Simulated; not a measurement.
# YNiBC: one candidate structure, part 2 of 2

Aim: relax YNiBC from this start, structure listed in a database for this formula (P4/nmm, No. 129), and see where it ends.

DFT PBE, scalar-relativistic, plane waves, PAW. The steps go on from the part before.

## 3. Full relaxation

Input file input.yaml:

```yaml
crystal:
  lattice:
    - [3.590051, 0.0, 0.0]
    - [0.0, 3.590051, 0.0]
    - [0.0, 0.0, 7.543554]
  atoms:
    - { symbol: "Y", position: [0.5, 0.0, 0.834844] }
    - { symbol: "Y", position: [0.0, 0.5, 0.165156] }
    - { symbol: Ni, position: [0.5, 0.5, 0.5] }
    - { symbol: Ni, position: [0.0, 0.0, 0.5] }
    - { symbol: B, position: [0.0, 0.5, 0.643717] }
    - { symbol: B, position: [0.5, 0.0, 0.356283] }
    - { symbol: C, position: [0.5, 0.0, 0.1581] }
    - { symbol: C, position: [0.0, 0.5, 0.8419] }
basis:
  ecutwfc: 420
kpoints:
  mp_grid: { grid: [10, 10, 6] }
hamiltonian:
  xc: pbe
scf:
  occupations: { method: gaussian, width: 0.1 }
output:
  forces: true
  stress: true
  eigenvalues: true
relax:
  adjacent_minimum: "off"
  f_tol: 0.01
  max_steps: 80
  cell: { stress_tol: 0.05 }
```

Launch:

```sh
> dft run input.yaml --threads 1 --pin off --max-ram 2560MiB --backend cpu --events-out ev --progress --plain --runs-dir out
```

Standard output:

```text
Warning: RAYON_NUM_THREADS=1 ignored (pool sized by the plan → 1); use --threads N
Engine: dft, aarch64-unknown-linux-gnu
Pseudopotentials: kind: paw
Pseudopotential: Y, paw, valence charge 11, recommended cutoff 420 eV (normal), Y.paw
Pseudopotential: Ni, paw, valence charge 18, recommended cutoff 420 eV (normal), Ni.paw
Pseudopotential: B, paw, valence charge 3, recommended cutoff 420 eV (normal), B.paw
Pseudopotential: C, paw, valence charge 4, recommended cutoff 420 eV (normal), C.paw
Functional definition: PBE
  parameter kappa = 0.804
  parameter beta = 0.06672455060314922
  exchange = pbe_x(kappa = kappa, mu = beta*pi^2/3)
  correlation = pbe_c(beta = beta)
Crystal: 8 atoms, lattice volume = 97.225 Å³
Basis set: ecut = 420 eV, 1869 PW (Γ), exchange–correlation on 48×48×108 points (8 copies of the dense FFT grid, shifted against one another)
Bands: 44, of which v1, the nominal top of the filled ones, is band 36 counted from 1 (35 counted from 0)
Symmetry: 16 space group operations
Space group: P4/nmm (ITA 129), of the structure as read, at distance tolerance 4.6e-5 Å
k-points: 84 of 600
Non-local potential: Y, projectors of the file, l = 0: 3, l = 1: 2, l = 2: 2, l = 3: 1
Non-local potential: Ni, projectors of the file, l = 0: 3, l = 1: 2, l = 2: 3, l = 3: 1
Non-local potential: B, projectors of the file, l = 0: 2, l = 1: 2, l = 2: 1
Non-local potential: C, projectors of the file, l = 0: 2, l = 1: 2, l = 2: 1
PAW form: soft (Blöchl's): semilocal exchange-correlation on the pseudo side does not see the compensation charge
PAW one-centre angular grid: Y, 590 points (default); XC on 64 Gauss nodes
PAW one-centre angular grid: Ni, 590 points (default); XC on 64 Gauss nodes
PAW one-centre angular grid: B, 110 points (default); XC on 64 Gauss nodes
PAW one-centre angular grid: C, 110 points (default); XC on 64 Gauss nodes
Initial density: superposition of atomic densities (neutral atoms: chi_scale 0, normalization atom), corrected by the library's trained network
Initial wavefunctions: pseudopotential atomic-orbital guess
Functional: x = pbe(κ = 0.804, μ = 0.2195149727645171), c = pbe(β = 0.06672455060314922)
SCF iter   1: F=—  HF=-20194.744066 eV  |F-HF|=—  |Δ(HF+E_count)|=         —  Δρ=6.21e-3  dr2=2.60e-2  ethr=1.77e-3  ⟨swp⟩=5.7  Hψ=13552  notcnv=0  defer=1
preconditioner: auto → Kerker (q_TF=auto, 2.595 Å⁻¹)  [metal: Δε(μ)=0.019 eV  Ē_g=11.042 eV  σ=0.100 eV  W_gap=0.10  n_scr=30 (ndim 8)  ℏωp=27.2 eV  f_vac=0.000  D(μ)=1.78/eV (n_scr^D=8)]
SCF iter   2: F=—  HF=-20194.743586 eV  |F-HF|=—  |Δ(HF+E_count)|=   4.80e-4  Δρ=1.59e-3  dr2=1.43e-3  ethr=3.61e-5  ⟨swp⟩=2.1  Hψ=6119  notcnv=0  defer=1
SCF iter   3: F=—  HF=-20194.743680 eV  |F-HF|=—  |Δ(HF+E_count)|=   9.39e-5  Δρ=7.75e-4  dr2=5.40e-4  ethr=1.99e-6  ⟨swp⟩=1.9  Hψ=5105  notcnv=0  defer=1
SCF iter   4: F=—  HF=-20194.743673 eV  |F-HF|=—  |Δ(HF+E_count)|=   7.61e-6  Δρ=1.43e-4  dr2=2.31e-5  ethr=7.49e-7  ⟨swp⟩=2.3  Hψ=4453  notcnv=0  defer=1
SCF iter   5: F=—  HF=-20194.743692 eV  |F-HF|=—  |Δ(HF+E_count)|=   1.91e-5  Δρ=8.16e-5  dr2=8.28e-6  ethr=3.21e-8  ⟨swp⟩=2.0  Hψ=5164  notcnv=0  defer=1
SCF iter   6: F=—  HF=-20194.743691 eV  |F-HF|=—  |Δ(HF+E_count)|=   5.07e-7  Δρ=1.73e-5  dr2=5.93e-7  ethr=1.15e-8  ⟨swp⟩=1.0  Hψ=3455  notcnv=0  defer=1
SCF iter   7: F=-20194.743691 eV  HF=-20194.743691 eV  |F-HF|=3.37e-8  |Δ(HF+E_count)|=   7.44e-8  Δρ=3.32e-6  dr2=4.09e-8  ethr=1.39e-10  ⟨swp⟩=8.9  Hψ=16043  notcnv=0
SCF 1 converged in 7 iterations: F = -20194.743691 eV  dr2 = 4.09e-8
relax step   1: F+E_penalty+E_count = -20194.74369115 eV  Δ(F+E_penalty+E_count) = +0.000e0 eV  max|allowed force component| = 1.002e-1 eV/Å  Δτ_max = 0.0000 Å  P = +0.188 GPa  Ω = 97.225 Å³  (7 SCF iters, dr2 threshold 1.00e-7 eV, accepted)
Crystal: 8 atoms, lattice volume = 96.896 Å³
Initial density: handed on by an earlier stage of this run
Initial wavefunctions: those handed on with the density
iter 1 solved again at ethr=8.42e-6 eV; its pass at ethr=3.10e-3 eV (dr2=6.06e-3 eV) is discarded
SCF iter   1: F=—  HF=-20194.745311 eV  |F-HF|=—  |Δ(HF+E_count)|=         —  Δρ=1.61e-3  dr2=5.70e-3  ethr=8.42e-6  ⟨swp⟩=1.8  Hψ=13697  notcnv=0
preconditioner: auto → Kerker (q_TF=auto, 2.597 Å⁻¹)  [metal: Δε(μ)=0.019 eV  Ē_g=11.049 eV  σ=0.100 eV  W_gap=0.11  n_scr=30 (ndim 8)  ℏωp=27.2 eV  f_vac=0.000  D(μ)=1.72/eV (n_scr^D=8)]
SCF iter   2: F=—  HF=-20194.744853 eV  |F-HF|=—  |Δ(HF+E_count)|=   4.58e-4  Δρ=9.03e-4  dr2=2.55e-3  ethr=7.92e-6  ⟨swp⟩=1.0  Hψ=3696  notcnv=0
SCF iter   3: F=—  HF=-20194.744480 eV  |F-HF|=—  |Δ(HF+E_count)|=   3.73e-4  Δρ=2.85e-4  dr2=1.81e-4  ethr=3.55e-6  ⟨swp⟩=2.0  Hψ=4830  notcnv=0
SCF iter   4: F=—  HF=-20194.744493 eV  |F-HF|=—  |Δ(HF+E_count)|=   1.30e-5  Δρ=1.50e-4  dr2=1.67e-5  ethr=2.52e-7  ⟨swp⟩=1.2  Hψ=3760  notcnv=0
SCF iter   5: F=—  HF=-20194.744490 eV  |F-HF|=—  |Δ(HF+E_count)|=   2.64e-6  Δρ=3.36e-5  dr2=1.98e-6  ethr=2.32e-8  ⟨swp⟩=2.0  Hψ=4980  notcnv=0
SCF iter   6: F=-20194.744490 eV  HF=-20194.744490 eV  |F-HF|=8.44e-9  |Δ(HF+E_count)|=   3.62e-8  Δρ=7.44e-6  dr2=5.23e-8  ethr=1.11e-9  ⟨swp⟩=6.2  Hψ=15168  notcnv=0
SCF 2 converged in 6 iterations: F = -20194.744490 eV  dr2 = 5.23e-8
relax step   2: F+E_penalty+E_count = -20194.74448987 eV  Δ(F+E_penalty+E_count) = -7.987e-4 eV  max|allowed force component| = 1.129e-1 eV/Å  Δτ_max = 0.0127 Å  P = +0.495 GPa  Ω = 96.896 Å³  energy of the carried Pulay correction = +3.233e-4 eV  (6 SCF iters, dr2 threshold 8.00e-7 eV, accepted)
Crystal: 8 atoms, lattice volume = 97.295 Å³
iter 1 solved again at ethr=1.20e-5 eV; its pass at ethr=3.10e-3 eV (dr2=8.68e-3 eV) is discarded
SCF iter   1: F=—  HF=-20194.747567 eV  |F-HF|=—  |Δ(HF+E_count)|=         —  Δρ=1.27e-3  dr2=8.07e-3  ethr=1.20e-5  ⟨swp⟩=1.5  Hψ=14017  notcnv=0
preconditioner: auto → Kerker (q_TF=auto, 2.595 Å⁻¹)  [metal: Δε(μ)=0.013 eV  Ē_g=11.025 eV  σ=0.100 eV  W_gap=0.07  n_scr=30 (ndim 8)  ℏωp=27.1 eV  f_vac=0.000  D(μ)=1.68/eV (n_scr^D=8)]
SCF iter   2: F=—  HF=-20194.746960 eV  |F-HF|=—  |Δ(HF+E_count)|=   6.07e-4  Δρ=7.18e-4  dr2=3.51e-3  ethr=1.12e-5  ⟨swp⟩=1.0  Hψ=3696  notcnv=0
SCF iter   3: F=—  HF=-20194.746545 eV  |F-HF|=—  |Δ(HF+E_count)|=   4.15e-4  Δρ=1.94e-4  dr2=1.79e-4  ethr=4.88e-6  ⟨swp⟩=1.1  Hψ=3745  notcnv=0
SCF iter   4: F=—  HF=-20194.746537 eV  |F-HF|=—  |Δ(HF+E_count)|=   7.69e-6  Δρ=1.08e-4  dr2=8.80e-6  ethr=2.49e-7  ⟨swp⟩=2.0  Hψ=4500  notcnv=0
SCF iter   5: F=—  HF=-20194.746536 eV  |F-HF|=—  |Δ(HF+E_count)|=   8.70e-7  Δρ=7.85e-5  dr2=5.32e-6  ethr=1.22e-8  ⟨swp⟩=2.0  Hψ=6223  notcnv=0
SCF iter   6: F=-20194.746536 eV  HF=-20194.746536 eV  |F-HF|=8.80e-8  |Δ(HF+E_count)|=   4.96e-7  Δρ=1.03e-5  dr2=1.44e-7  ethr=1.11e-9  ⟨swp⟩=4.3  Hψ=15282  notcnv=0
SCF 3 converged in 6 iterations: F = -20194.746536 eV  dr2 = 1.44e-7
relax step   3: F+E_penalty+E_count = -20194.74653569 eV  Δ(F+E_penalty+E_count) = -2.046e-3 eV  max|allowed force component| = 4.150e-2 eV/Å  Δτ_max = 0.0103 Å  P = -0.088 GPa  Ω = 97.295 Å³  energy of the carried Pulay correction = -6.890e-5 eV  (6 SCF iters, dr2 threshold 8.00e-7 eV, accepted)
Crystal: 8 atoms, lattice volume = 97.288 Å³
iter 1 solved again at ethr=5.09e-7 eV; its pass at ethr=3.10e-3 eV (dr2=3.67e-4 eV) is discarded
SCF iter   1: F=—  HF=-20194.746770 eV  |F-HF|=—  |Δ(HF+E_count)|=         —  Δρ=4.86e-4  dr2=3.68e-4  ethr=5.09e-7  ⟨swp⟩=2.0  Hψ=16241  notcnv=0
preconditioner: auto → Kerker (q_TF=auto, 2.595 Å⁻¹)  [metal: Δε(μ)=0.010 eV  Ē_g=11.025 eV  σ=0.100 eV  W_gap=0.06  n_scr=30 (ndim 8)  ℏωp=27.1 eV  f_vac=0.000  D(μ)=1.68/eV (n_scr^D=8)]
SCF iter   2: F=—  HF=-20194.746747 eV  |F-HF|=—  |Δ(HF+E_count)|=   2.38e-5  Δρ=2.11e-4  dr2=1.02e-4  ethr=5.09e-7  ⟨swp⟩=1.0  Hψ=3698  notcnv=0
SCF iter   3: F=—  HF=-20194.746752 eV  |F-HF|=—  |Δ(HF+E_count)|=   5.47e-6  Δρ=1.10e-4  dr2=2.10e-5  ethr=1.42e-7  ⟨swp⟩=1.0  Hψ=3704  notcnv=0
SCF iter   4: F=—  HF=-20194.746750 eV  |F-HF|=—  |Δ(HF+E_count)|=   2.00e-6  Δρ=3.49e-5  dr2=1.29e-6  ethr=2.91e-8  ⟨swp⟩=1.9  Hψ=3960  notcnv=0
SCF iter   5: F=—  HF=-20194.746750 eV  |F-HF|=—  |Δ(HF+E_count)|=   2.82e-7  Δρ=1.49e-5  dr2=1.66e-7  ethr=1.80e-9  ⟨swp⟩=2.0  Hψ=5750  notcnv=0
SCF iter   6: F=-20194.746750 eV  HF=-20194.746750 eV  |F-HF|=6.56e-9  |Δ(HF+E_count)|=   3.11e-8  Δρ=4.23e-6  dr2=1.47e-8  ethr=1.49e-10  ⟨swp⟩=4.8  Hψ=14041  notcnv=0
SCF 4 converged in 6 iterations: F = -20194.746750 eV  dr2 = 1.47e-8
relax step   4: F+E_penalty+E_count = -20194.74674979 eV  Δ(F+E_penalty+E_count) = -2.141e-4 eV  max|allowed force component| = 2.057e-2 eV/Å  Δτ_max = 0.0013 Å  P = -0.057 GPa  Ω = 97.288 Å³  energy of the carried Pulay correction = -6.242e-5 eV  (6 SCF iters, dr2 threshold 1.08e-7 eV, accepted)
Crystal: 8 atoms, lattice volume = 97.261 Å³
iter 1 solved again at ethr=1.74e-7 eV; its pass at ethr=3.10e-3 eV (dr2=1.25e-4 eV) is discarded
SCF iter   1: F=—  HF=-20194.746797 eV  |F-HF|=—  |Δ(HF+E_count)|=         —  Δρ=2.96e-4  dr2=1.22e-4  ethr=1.74e-7  ⟨swp⟩=2.4  Hψ=15859  notcnv=0
preconditioner: auto → Kerker (q_TF=auto, 2.595 Å⁻¹)  [metal: Δε(μ)=0.009 eV  Ē_g=11.026 eV  σ=0.100 eV  W_gap=0.05  n_scr=30 (ndim 8)  ℏωp=27.2 eV  f_vac=0.000  D(μ)=1.67/eV (n_scr^D=8)]
SCF iter   2: F=—  HF=-20194.746791 eV  |F-HF|=—  |Δ(HF+E_count)|=   5.65e-6  Δρ=1.26e-4  dr2=3.07e-5  ethr=1.70e-7  ⟨swp⟩=1.0  Hψ=3698  notcnv=0
SCF iter   3: F=—  HF=-20194.746809 eV  |F-HF|=—  |Δ(HF+E_count)|=   1.74e-5  Δρ=5.47e-5  dr2=5.18e-6  ethr=4.27e-8  ⟨swp⟩=1.1  Hψ=3729  notcnv=0
SCF iter   4: F=—  HF=-20194.746809 eV  |F-HF|=—  |Δ(HF+E_count)|=   3.59e-7  Δρ=1.54e-5  dr2=3.33e-7  ethr=7.20e-9  ⟨swp⟩=1.8  Hψ=3911  notcnv=0
SCF iter   5: F=—  HF=-20194.746808 eV  |F-HF|=—  |Δ(HF+E_count)|=   7.93e-8  Δρ=7.12e-6  dr2=4.21e-8  ethr=4.63e-10  ⟨swp⟩=2.0  Hψ=5342  notcnv=0
SCF iter   6: F=-20194.746808 eV  HF=-20194.746808 eV  |F-HF|=1.65e-9  |Δ(HF+E_count)|=   9.13e-9  Δρ=2.00e-6  dr2=3.56e-9  ethr=3.67e-11  ⟨swp⟩=4.1  Hψ=12816  notcnv=0
SCF 5 converged in 6 iterations: F = -20194.746808 eV  dr2 = 3.56e-9
relax step   5: F+E_penalty+E_count = -20194.74680842 eV  Δ(F+E_penalty+E_count) = -5.863e-5 eV  max|allowed force component| = 5.973e-3 eV/Å  Δτ_max = 0.0011 Å  P = +0.001 GPa  Ω = 97.261 Å³  energy of the carried Pulay correction = -3.585e-5 eV  (6 SCF iters, dr2 threshold 2.64e-8 eV, accepted)
Initial wavefunctions: pseudopotential atomic-orbital guess (no wavefunctions were taken with the density)
iter 1 solved again at ethr=5.18e-7 eV; its pass at ethr=3.10e-3 eV (dr2=3.73e-4 eV) is discarded
SCF iter   1: F=—  HF=-20194.746809 eV  |F-HF|=—  |Δ(HF+E_count)|=         —  Δρ=1.02e-5  dr2=1.60e-8  ethr=5.18e-7  ⟨swp⟩=3.0  Hψ=22225  notcnv=0
eigensolver tolerance schedule: the retry pair's looser diagonalisation over-reported the residual by 23370.51 of it (diagonalisation noise at an unbounded share of the residual, at the tolerance the schedule requests for it); recorded, not acted on — ethr = c·dr2/N_el stays at c = 1.0e-1
preconditioner: auto → Kerker (q_TF=auto, 2.595 Å⁻¹)  [metal: Δε(μ)=0.010 eV  Ē_g=11.026 eV  σ=0.100 eV  W_gap=0.05  n_scr=30 (ndim 8)  ℏωp=27.2 eV  f_vac=0.000  D(μ)=1.68/eV (n_scr^D=8)]
SCF iter   2: F=—  HF=-20194.746838 eV  |F-HF|=—  |Δ(HF+E_count)|=   2.88e-5  Δρ=5.82e-6  dr2=5.98e-9  ethr=2.22e-11  ⟨swp⟩=3.3  Hψ=9885  notcnv=0
SCF iter   3: F=—  HF=-20194.746838 eV  |F-HF|=—  |Δ(HF+E_count)|=   1.73e-8  Δρ=8.66e-7  dr2=3.43e-10  ethr=8.31e-12  ⟨swp⟩=2.0  Hψ=5300  notcnv=0
SCF iter   4: F=—  HF=-20194.746838 eV  |F-HF|=—  |Δ(HF+E_count)|=  2.33e-10  Δρ=3.66e-7  dr2=9.84e-11  ethr=1.00e-12  ⟨swp⟩=1.0  Hψ=3696  notcnv=0
iter 5 did not close the SCF: its close was put off for the readings that it lacked (scf_convergence_deferred on its scf_iter line)
SCF iter   5: F=-20194.746838 eV  HF=-20194.746838 eV  |F-HF|=3.64e-12  |Δ(HF+E_count)|=  2.55e-11  Δρ=8.72e-8  dr2=5.70e-12  ethr=1.00e-12  ⟨swp⟩=1.0  Hψ=3696  notcnv=0
SCF iter   6: F=-20194.746838 eV  HF=-20194.746838 eV  |F-HF|=2.18e-11  |Δ(HF+E_count)|=  3.64e-12  Δρ=8.66e-8  dr2=6.63e-12  ethr=1.00e-12  ⟨swp⟩=3.4  Hψ=11911  notcnv=0
SCF 6 converged in 6 iterations: F = -20194.746838 eV  dr2 = 6.63e-12
relax step   6: F+E_penalty+E_count = -20194.74683793 eV  Δ(F+E_penalty+E_count) = -2.951e-5 eV  max|allowed force component| = 5.847e-3 eV/Å  Δτ_max = 0.0000 Å  P = +0.001 GPa  Ω = 97.261 Å³  stress off target by 1.96e-2 GPa  SCF on the basis re-selected at this cell (its energy is not comparable with the rows above)  (6 SCF iters)
basis re-selected at this cell: Δ(F+E_penalty+E_count) = -2.951e-5 eV, ΔP = +0.000 GPa vs the last step (what re-selecting the basis moved, of the pressure what is left beyond the Pulay correction that the steps carried, after the strain that the cell walked since its last selection, with what the two solves' SCF thresholds leave and, on support functions, any second-order correction that the steps lacked; it is no measure of the basis error at this ecutwfc). This SCF's stress stands 1.96e-2 GPa from its target on what of the cell is left free (relax.cell.stress_tol is 5.00e-2 GPa) and its largest allowed force component is 5.85e-3 eV/Å (relax.f_tol is 1.00e-2 eV/Å): within both
SCF converged after 6 iterations
Free energy (F): -20194.746838 eV
Harris-Foulkes:  -20194.746838 eV  (|F-HF|=2.18e-11)
Internal energy: -20194.738449 eV  (E = F + TS)
E sigma→0 (E₀):  -20194.742644 eV
Entropy (-TS):   -0.008389 eV (-1.049 meV/atom)
Fermi energy:    13.126689 eV
--- Per-component energies (eV) ---
  E_band       = -810.511627
  E_kinetic    = 1453.934717
  E_local      = -12271.327434  (includes V_loc(G=0)·N_el)
  E_nonlocal   = 1445.998424
  E_hartree    = 5276.926335
  E_xc         = -680.855697
  E_vxc        = -817.867919  (∫ρ·V_xc dr)
  E_paw        = -9264.976017  (= ΣΔE_a)
  E_vpaw       = -1175.103463  (= ΣTr[D̂ρ^β])
  E_aug_tail   = 0.001053  (compensation charges beyond the density's cutoff)
  E_ewald      = -6154.439830
  E_smearing   = -0.008389  (= −TS)
  E_closure    = -0.000000  (closes the sum)
  Σ components = -20194.746838   (vs F -20194.746838, Δ=0.00e0)
--- Forces (eV/Å), atoms counted from 1 ---
  atom   1  Y      0.00000000     0.00000000    -0.00196740
  atom   2  Y      0.00000000     0.00000000     0.00196740
  atom   3  Ni     0.00000000     0.00000000    -0.00000000
  atom   4  Ni     0.00000000     0.00000000    -0.00000000
  atom   5  B      0.00000000     0.00000000     0.00584726
  atom   6  B      0.00000000     0.00000000    -0.00584726
  atom   7  C      0.00000000     0.00000000     0.00540507
  atom   8  C      0.00000000     0.00000000    -0.00540507
  max |Σ_I F_I| component: 2.17e-17 eV/Å
--- Stress (GPa, compression-positive) ---
        0.011738       0.000000       0.000000
        0.000000       0.011738       0.000000
        0.000000       0.000000      -0.019648
  P = ⅓ Tr σ = 0.0013 GPa (0.013 kbar)
--- Band table (eV; the first three rows and the last of 84) ---
  k-point 0: bands = ["-90.2766", "-90.2586", "-50.7613", "-50.7613", "-50.6736", "-50.6736", "-50.5774", "-50.5586", "-28.4044", "-28.3508", "-8.7092", "-8.3809", "-8.3806", "-8.3806", "-8.2535", "-8.2535", "0.9405", "1.5888", "4.7168", "7.2903", "8.9539", "9.1600", "9.3427", "9.3427", "9.7968", "10.6229", "10.6229", "11.1474", "11.2394", "12.0927", "12.2341", "12.2341", "12.7064", "12.9889", "12.9889", "13.5028", "13.6822", "13.6822", "13.7985", "14.2042", "17.3522", "17.3788", "18.0999", "18.2088"]
  k-point 1: bands = ["-90.2766", "-90.2586", "-50.7613", "-50.7613", "-50.6736", "-50.6736", "-50.5774", "-50.5586", "-28.4043", "-28.3508", "-8.7067", "-8.3839", "-8.3807", "-8.3807", "-8.2535", "-8.2535", "0.9853", "1.5487", "4.6743", "7.2442", "9.0141", "9.2822", "9.3515", "9.3515", "9.7969", "10.6111", "10.6111", "11.2199", "11.2586", "12.0927", "12.2126", "12.2126", "12.7064", "12.8415", "12.8415", "13.3522", "13.5190", "13.9945", "13.9945", "14.3527", "17.3458", "17.3863", "17.4261", "17.4261"]
  k-point 2: bands = ["-90.2766", "-90.2587", "-50.7613", "-50.7613", "-50.6737", "-50.6737", "-50.5774", "-50.5586", "-28.4042", "-28.3509", "-8.7015", "-8.3901", "-8.3808", "-8.3808", "-8.2534", "-8.2534", "1.1078", "1.4352", "4.5939", "7.1610", "9.1163", "9.3696", "9.3696", "9.5358", "9.7970", "10.5859", "10.5859", "11.2997", "11.4844", "12.0926", "12.1705", "12.1705", "12.6804", "12.6804", "12.7064", "12.8598", "13.1332", "14.5651", "14.6121", "14.6121", "16.5023", "16.5023", "17.3334", "17.3957"]
  k-point 83: bands = ["-90.2675", "-90.2675", "-50.7719", "-50.7719", "-50.6654", "-50.6654", "-50.5679", "-50.5679", "-28.3266", "-28.3266", "-8.7336", "-8.7336", "-8.5354", "-8.5354", "-8.4550", "-8.4550", "1.8409", "1.8409", "7.5074", "7.5074", "7.8007", "7.8007", "9.9197", "9.9197", "10.2868", "10.2868", "10.4985", "10.4985", "10.9955", "10.9955", "11.3946", "11.3946", "11.8323", "11.8323", "12.1311", "12.1311", "12.6457", "12.6457", "14.5229", "14.5229", "18.1786", "18.1786", "19.4027", "19.4027"]
--- Relaxed structure (5 steps of the walk, 5 accepted, 1 SCFs on fresh bases) ---
  F+E_penalty+E_count = -20194.74683793 eV   max|allowed force component| = 5.847e-3 eV/Å   (the final SCF, on the basis selected at the relaxed cell)
  cell:  # Å, volume = 97.2614 Å³
    - [3.5842978763734026, -2.819356291395189e-35, 0.0]
    - [-9.39785430465063e-36, 3.5842978763734026, 0.0]
    - [0.0, 0.0, 7.570633111745735]
  atoms:
    - { symbol: Y, position: [0.5, -1.6371555039500388e-38, 0.8346192956622543] }
    - { symbol: Y, position: [1.1731856341306173e-35, 0.5, 0.16538070433774563] }
    - { symbol: Ni, position: [0.5, 0.5, 0.5] }
    - { symbol: Ni, position: [-9.223734109254671e-36, 1.0150364124490409e-37, 0.5] }
    - { symbol: B, position: [7.174015418309189e-36, 0.5, 0.6459731551891996] }
    - { symbol: B, position: [0.5, 1.4079537333970641e-37, 0.3540268448108006] }
    - { symbol: C, position: [0.5, 1.4079537333970641e-37, 0.1565235995101146] }
    - { symbol: C, position: [-9.69523489439229e-36, 0.5, 0.8434764004898854] }
```

It took 2.2 min on 1 thread of Arm Neoverse V2, shared host; peak memory 0.56 GiB.

Step by step:

| step | energy from step 1 (eV/cell) | largest force component (eV/Å) | pressure (GPa) | volume (Å³) |
| --- | --- | --- | --- | --- |
| 1 | 0.0000 | 0.1002 | 0.19 | 97.22 |
| 2 | -0.0008 | 0.1129 | 0.49 | 96.90 |
| 3 | -0.0028 | 0.0415 | -0.09 | 97.30 |
| 4 | -0.0031 | 0.0206 | -0.06 | 97.29 |
| 5 | -0.0031 | 0.0060 | 0.00 | 97.26 |
| 6 | -0.0031 | 0.0058 | 0.00 | 97.26 |

Step 1 is the start. Step 6 repeats the geometry before it on a plane-wave basis chosen anew for that cell, so its energy need not be comparable with the rows above.

|  | before | after | change |
| --- | --- | --- | --- |
| a (Å) | 3.590 | 3.584 | -0.2 % |
| b (Å) | 3.590 | 3.584 | -0.2 % |
| c (Å) | 7.544 | 7.571 | +0.4 % |
| volume (Å³/atom) | 12.15 | 12.16 | 0.0 % |
| shortest distance (Å) | 1.495 | 1.495 | 0.0 % |
| space group (0.01 Å) | P4/nmm | P4/nmm | same |

Forces and stress were held to the start's 16 operations: a distortion of lower symmetry was not tested.

## 4. Results

The summary covers parts 1 to 2. Changes of volume or cell count from the first structure of part 1.

Formation energies count from the elements, computed with the same settings in runs not shown here.

```
                          quantity                                                                      value
                              cell  a = 3.584 Å, b = 3.584 Å, c = 7.571 Å, α = 90.00°, β = 90.00°, γ = 90.00°
                       space group                                                           P4/nmm (No. 129)
                            volume                                                              12.16 Å³/atom
                   gap on the mesh                                                               none (metal)
formation energy from the elements                                                             -0.531 eV/atom
```

**Reading.** The space group stayed P4/nmm, and from the first guess the volume went from 12.15 to 12.16 Å³/atom. With -0.53 eV/atom it lies under the elements, which doesn't yet make it stable against other compounds of them. A spin-polarised run here lost its starting moments, which speaks against magnetism, though one start doesn't rule it out.
